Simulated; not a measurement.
**CH5GaOSn: one molecule under many settings**

Aim: run CH5GaOSn under a spread of inputs, and see what each costs and gives.

Method: the settings change from run to run; program: unnamed code, Gaussian basis.

## 1. The relaxed structure

The geometry comes from an earlier relaxation with PBE0-D4 in a triple-zeta def2 set; it is a stationary point, not always the lowest conformer. Sn takes a core potential in def2 sets; no spin-orbit term is included.

9 atoms, charge 0, spin multiplicity 1.

Atoms are counted from 1 here; the program's logs count them from 0.

Bond lengths: O1–C2 1.122 Å, C2–Ga3 2.161 Å, Ga3–Sn4 2.631 Å, Ga3–H5 1.570 Å, Ga3–H6 1.570 Å, Sn4–H7 1.711 Å, Sn4–H8 1.714 Å, Sn4–H9 1.714 Å. Angles: O1–C2–Ga3 174.2°, C2–Ga3–Sn4 94.3°, C2–Ga3–H5 96.7°, C2–Ga3–H6 96.7°, Sn4–Ga3–H5 117.9°, Sn4–Ga3–H6 118.0°, H5–Ga3–H6 120.9°, Ga3–Sn4–H7 110.6°, Ga3–Sn4–H8 112.9°, Ga3–Sn4–H9 112.9°, H7–Sn4–H8 106.9°, H7–Sn4–H9 106.9°, H8–Sn4–H9 106.4°.

## 2. BHLYP/x2c-TZVPPall

in.yaml reads:

```yaml
crystal:
  periodic: [false, false, false]
  atoms:
    - {symbol: O, position_ang: [2.958294, -0.590934, -0.319061]}
    - {symbol: C, position_ang: [2.059235, 0.073277, -0.410127]}
    - {symbol: Ga, position_ang: [0.210647, 1.189347, -0.499607]}
    - {symbol: Sn, position_ang: [-1.242782, -0.752060, 0.521757]}
    - {symbol: H, position_ang: [0.188423, 1.383872, -2.057723]}
    - {symbol: H, position_ang: [0.654691, 2.356795, 0.452161]}
    - {symbol: H, position_ang: [-2.883514, -0.279569, 0.634658]}
    - {symbol: H, position_ang: [-1.201007, -2.182334, -0.421327]}
    - {symbol: H, position_ang: [-0.743997, -1.198414, 2.099269]}
basis:
  gaussian: {orbitals: x2c-TZVPPall}
hamiltonian: {xc: {name: BHLYP}}
output: {forces: true}
```

On the command line:

```sh
$ dft run in.yaml --threads 4 --pin off --events-out ev --progress --plain --max-ram 10444MiB
```

Output (excerpt; [...] marks lines left out):

```text
Functional definition: BHLYP
  name "BHLYP"
  cite "Becke, J. Chem. Phys. 98, 1372 (1993) doi:10.1063/1.464304"
  cite "Becke, Phys. Rev. A 38, 3098 (1988) doi:10.1103/PhysRevA.38.3098"
  cite "Lee, Yang & Parr, Phys. Rev. B 37, 785 (1988) doi:10.1103/PhysRevB.37.785"
[...]
1871 factors; their error is unknown
[...]
mean field -224135.29218539 eV, -8236.8200634554 hartree, gradient 2.0e-5 eV, S^2 0.000000; 0 other end points of the search recorded, 0 dependent functions left out
[...]
reference -224135.29239025 eV, -8236.8200709841 hartree; 50, 50 occupied and 190, 190 virtual orbitals, 1871 factors
Total energy: -224135.29239025 eV, -8236.8200709841 hartree
Relativity: scalar
Atom 0 at     2.958294    -0.590934    -0.319061 Å, force    -1.405464     1.051816    -0.147900 eV/Å
Atom 1 at     2.059235     0.073277    -0.410127 Å, force     1.757362    -1.200984     0.140528 eV/Å
Atom 2 at     0.210647     1.189347    -0.499607 Å, force    -0.245570     0.325688    -0.081667 eV/Å
Atom 3 at    -1.242782    -0.752060     0.521757 Å, force    -0.110116    -0.026101     0.030550 eV/Å
Atom 4 at     0.188423     1.383872    -2.057723 Å, force     0.020721    -0.009573     0.237092 eV/Å
Atom 5 at     0.654691     2.356795     0.452161 Å, force    -0.054082    -0.164914    -0.162971 eV/Å
Atom 6 at    -2.883514    -0.279569     0.634658 Å, force     0.053261    -0.030009     0.002119 eV/Å
Atom 7 at    -1.201007    -2.182334    -0.421327 Å, force    -0.000356     0.043773     0.032915 eV/Å
Atom 8 at    -0.743997    -1.198414     2.099269 Å, force    -0.015756     0.010303    -0.050664 eV/Å
Dipole moment:     0.404342    -0.014693    -0.069142 e Å
```

It took 3.7 s on 4 threads of Intel Xeon 6975P-C, shared host; peak memory 0.93 GiB.

Largest force 2.133 eV/Å, dipole 1.97 D.

## 3. PBE-QIDH/def2-TZVP

Options: atoms shaken by 0.08 Å.

in.yaml reads:

```yaml
crystal:
  periodic: [false, false, false]
  atoms:
    - {symbol: O, position_ang: [2.929856, -0.594450, -0.192006]}
    - {symbol: C, position_ang: [2.026550, 0.136764, -0.488237]}
    - {symbol: Ga, position_ang: [0.267704, 1.152259, -0.456846]}
    - {symbol: Sn, position_ang: [-1.176356, -0.850627, 0.535775]}
    - {symbol: H, position_ang: [0.309114, 1.290149, -2.070549]}
    - {symbol: H, position_ang: [0.485037, 2.340133, 0.492608]}
    - {symbol: H, position_ang: [-2.841177, -0.315634, 0.765412]}
    - {symbol: H, position_ang: [-1.306676, -2.118655, -0.411474]}
    - {symbol: H, position_ang: [-0.850367, -1.106122, 2.122078]}
basis:
  gaussian: {orbitals: def2-TZVP}
hamiltonian: {xc: {name: PBE-QIDH}}
```

Same command.

Output (excerpt; [...] marks lines left out):

```text
Functional definition: PBE-QIDH
  name "PBE-QIDH"
  cite "Brémond, Sancho-García, Pérez-Jiménez & Adamo, J. Chem. Phys. 141, 031101 (2014) doi:10.1063/1.4890314"
  cite "Perdew, Burke & Ernzerhof, Phys. Rev. Lett. 77, 3865 (1996) doi:10.1103/PhysRevLett.77.3865"
[...]
1454 factors; integrals over basis functions are off by at most 1.2e-3 eV
[...]
mean field -61339.24849657 eV, -2254.1758050131 hartree, gradient 7.5e-6 eV, S^2 0.000000; 0 other end points of the search recorded, 0 dependent functions left out
15 core orbitals not correlated: weight in the atoms' cores, before any rotation towards them, 1.000 or more for the frozen orbitals, at most 0.000 for the correlated occupied ones
reference -61339.24851364 eV, -2254.1758056404 hartree; 21, 21 occupied and 154, 154 virtual orbitals, 1454 factors
second order -29.39395163 eV of doubles, -0.00000000 eV of singles
Total energy: -61349.04649752 eV, -2254.5358749066 hartree
```

Run time: 2.4 s. Hardware: 4 threads of Intel Xeon 6975P-C, shared host; peak memory 0.53 GiB.

## 4. revPBE0/def2-TZVPP

Options: D4 dispersion, high accuracy.

in.yaml reads:

```yaml
crystal:
  periodic: [false, false, false]
  atoms:
    - {symbol: O, position_ang: [2.958294, -0.590934, -0.319061]}
    - {symbol: C, position_ang: [2.059235, 0.073277, -0.410127]}
    - {symbol: Ga, position_ang: [0.210647, 1.189347, -0.499607]}
    - {symbol: Sn, position_ang: [-1.242782, -0.752060, 0.521757]}
    - {symbol: H, position_ang: [0.188423, 1.383872, -2.057723]}
    - {symbol: H, position_ang: [0.654691, 2.356795, 0.452161]}
    - {symbol: H, position_ang: [-2.883514, -0.279569, 0.634658]}
    - {symbol: H, position_ang: [-1.201007, -2.182334, -0.421327]}
    - {symbol: H, position_ang: [-0.743997, -1.198414, 2.099269]}
basis:
  gaussian: {orbitals: def2-TZVPP}
hamiltonian: {xc: {name: revPBE0}, dispersion: d4}
accuracy: high
output: {forces: true}
```

Same command.

Output (excerpt; [...] marks lines left out):

```text
Functional definition: revPBE0
  name "revPBE0"
  cite "Zhang & Yang, Phys. Rev. Lett. 80, 890 (1998) doi:10.1103/PhysRevLett.80.890"
  cite "Adamo & Barone, J. Chem. Phys. 110, 6158 (1999) doi:10.1063/1.478522"
  cite "Perdew, Burke & Ernzerhof, Phys. Rev. Lett. 77, 3865 (1996) doi:10.1103/PhysRevLett.77.3865"
[...]
4036 factors; integrals over basis functions are off by at most 3.7e-8 eV
[...]
mean field -61371.21108131 eV, -2255.3504083373 hartree, gradient 2.3e-8 eV, S^2 0.000000; 0 other end points of the search recorded, 0 dependent functions left out
[...]
reference -61371.21108592 eV, -2255.3504085065 hartree; 36, 36 occupied and 194, 194 virtual orbitals, 4036 factors
Total energy: -61371.66456148 eV, -2255.3670734261 hartree
Atom 0 at     2.958294    -0.590934    -0.319061 Å, force     0.191311    -0.151567     0.023049 eV/Å
Atom 1 at     2.059235     0.073277    -0.410127 Å, force    -0.133455     0.106646    -0.016271 eV/Å
Atom 2 at     0.210647     1.189347    -0.499607 Å, force    -0.038947     0.066326    -0.019429 eV/Å
Atom 3 at    -1.242782    -0.752060     0.521757 Å, force     0.003650    -0.009878     0.003148 eV/Å
Atom 4 at     0.188423     1.383872    -2.057723 Å, force    -0.003186     0.003004    -0.014151 eV/Å
Atom 5 at     0.654691     2.356795     0.452161 Å, force     0.000729     0.011839     0.009162 eV/Å
Atom 6 at    -2.883514    -0.279569     0.634658 Å, force    -0.032564     0.009365     0.002302 eV/Å
Atom 7 at    -1.201007    -2.182334    -0.421327 Å, force     0.001768    -0.027268    -0.018996 eV/Å
Atom 8 at    -0.743997    -1.198414     2.099269 Å, force     0.010694    -0.008467     0.031187 eV/Å
Dipole moment:     0.388563    -0.033554    -0.058924 e Å
```

It took 10 s on 4 threads of Intel Xeon 6975P-C, shared host; peak memory 1.5 GiB.

Largest force 0.245 eV/Å, dipole 1.89 D.

## 5. r2SCAN50/x2c-TZVPPall

Options: unrestricted orbitals, high accuracy, the search for lower states set to light.

Edit in.yaml of step 4 so:

```diff
@@ -13,5 +13,7 @@
 basis:
-  gaussian: {orbitals: def2-TZVPP}
-hamiltonian: {xc: {name: revPBE0}, dispersion: d4}
+  gaussian: {orbitals: x2c-TZVPPall}
+magnetization: {spin_polarized: true, initial_magnetization: 0}
+hamiltonian: {xc: {name: r2SCAN50}}
 accuracy: high
+scf: {lower_state_search: light}
 output: {forces: true}
```

Launched as before.

Output (excerpt; [...] marks lines left out):

```text
Functional definition: r2SCAN50
  name "r2SCAN50"
  cite "Bursch, Neugebauer, Ehlert & Grimme, J. Chem. Phys. 156, 134105 (2022) doi:10.1063/5.0086040"
  cite "Furness, Kaplan, Ning, Perdew & Sun, J. Phys. Chem. Lett. 11, 8208 (2020) doi:10.1021/acs.jpclett.0c02405"
  cite "Furness, Kaplan, Ning, Perdew & Sun, J. Phys. Chem. Lett. 11, 9248 (2020) doi:10.1021/acs.jpclett.0c03077"
  parent r2scan
[...]
4156 factors; integrals over basis functions are off by at most 2.0e-8 eV
[...]
mean field -224132.40248426 eV, -8236.7138688975 hartree, gradient 8.6e-8 eV, S^2 0.000000; 0 other end points of the search recorded, 0 dependent functions left out
[...]
reference -224132.40248625 eV, -8236.7138689709 hartree; 50, 50 occupied and 190, 190 virtual orbitals, 4156 factors
Total energy: -224132.40248625 eV, -8236.7138689709 hartree
Relativity: scalar
Atom 0 at     2.958294    -0.590934    -0.319061 Å, force    -1.664933     1.241951    -0.173587 eV/Å
Atom 1 at     2.059235     0.073277    -0.410127 Å, force     1.777850    -1.283237     0.168732 eV/Å
Atom 2 at     0.210647     1.189347    -0.499607 Å, force    -0.144633     0.169863    -0.040084 eV/Å
Atom 3 at    -1.242782    -0.752060     0.521757 Å, force    -0.040487     0.014825     0.001782 eV/Å
Atom 4 at     0.188423     1.383872    -2.057723 Å, force     0.021608    -0.037329     0.336016 eV/Å
Atom 5 at     0.654691     2.356795     0.452161 Å, force    -0.080889    -0.250478    -0.213158 eV/Å
Atom 6 at    -2.883514    -0.279569     0.634658 Å, force     0.175887    -0.052485    -0.011330 eV/Å
Atom 7 at    -1.201007    -2.182334    -0.421327 Å, force     0.001254     0.149059     0.094430 eV/Å
Atom 8 at    -0.743997    -1.198414     2.099269 Å, force    -0.045657     0.047830    -0.162801 eV/Å
Dipole moment:     0.401306    -0.019535    -0.066713 e Å
```

Wall time 25 s (4 threads of Intel Xeon 6975P-C, shared host); peak memory 2.4 GiB.

Largest force 2.199 eV/Å, dipole 1.96 D, ⟨S²⟩ 0.000.

## 6. CAM-B3LYP/def2-TZVP

Set apart from the defaults: unrestricted orbitals, D4 dispersion.

Edit in.yaml of step 5 so:

```diff
@@ -13,7 +13,4 @@
 basis:
-  gaussian: {orbitals: x2c-TZVPPall}
+  gaussian: {orbitals: def2-TZVP}
 magnetization: {spin_polarized: true, initial_magnetization: 0}
-hamiltonian: {xc: {name: r2SCAN50}}
-accuracy: high
-scf: {lower_state_search: light}
-output: {forces: true}
+hamiltonian: {xc: {name: CAM-B3LYP}, dispersion: d4}
```

The command is unchanged.

Output (excerpt; [...] marks lines left out):

```text
Functional definition: CAM-B3LYP
  name "CAM-B3LYP"
  cite "Yanai, Tew & Handy, Chem. Phys. Lett. 393, 51 (2004) doi:10.1016/j.cplett.2004.06.011"
  cite "Iikura, Tsuneda, Yanai & Hirao, J. Chem. Phys. 115, 3540 (2001) doi:10.1063/1.1383587"
  cite "Becke, Phys. Rev. A 38, 3098 (1988) doi:10.1103/PhysRevA.38.3098"
  cite "Lee, Yang & Parr, Phys. Rev. B 37, 785 (1988) doi:10.1103/PhysRevB.37.785"
  cite "Vosko, Wilk & Nusair, Can. J. Phys. 58, 1200 (1980) doi:10.1139/p80-159"
[...]
  # Exact exchange under (alpha + beta erf(omega r))/r, Becke's under what is left of 1/r.
[...]
1386 factors; their error is unknown
341 factors; integrals over basis functions are off by at most 1.1e-5 eV
[...]
mean field -61376.80984825 eV, -2255.5561592271 hartree, gradient 4.6e-5 eV, S^2 0.000000; 0 other end points of the search recorded, 0 dependent functions left out
reference -61376.81000818 eV, -2255.5561651044 hartree; 36, 36 occupied and 154, 154 virtual orbitals, 1386 factors
Total energy: -61376.99238972 eV, -2255.5628675027 hartree
```

It took 2.8 s on 4 threads of Intel Xeon 6975P-C, shared host; peak memory 0.86 GiB.

⟨S²⟩ 0.000.

(Part 1 of 2 ends here.)
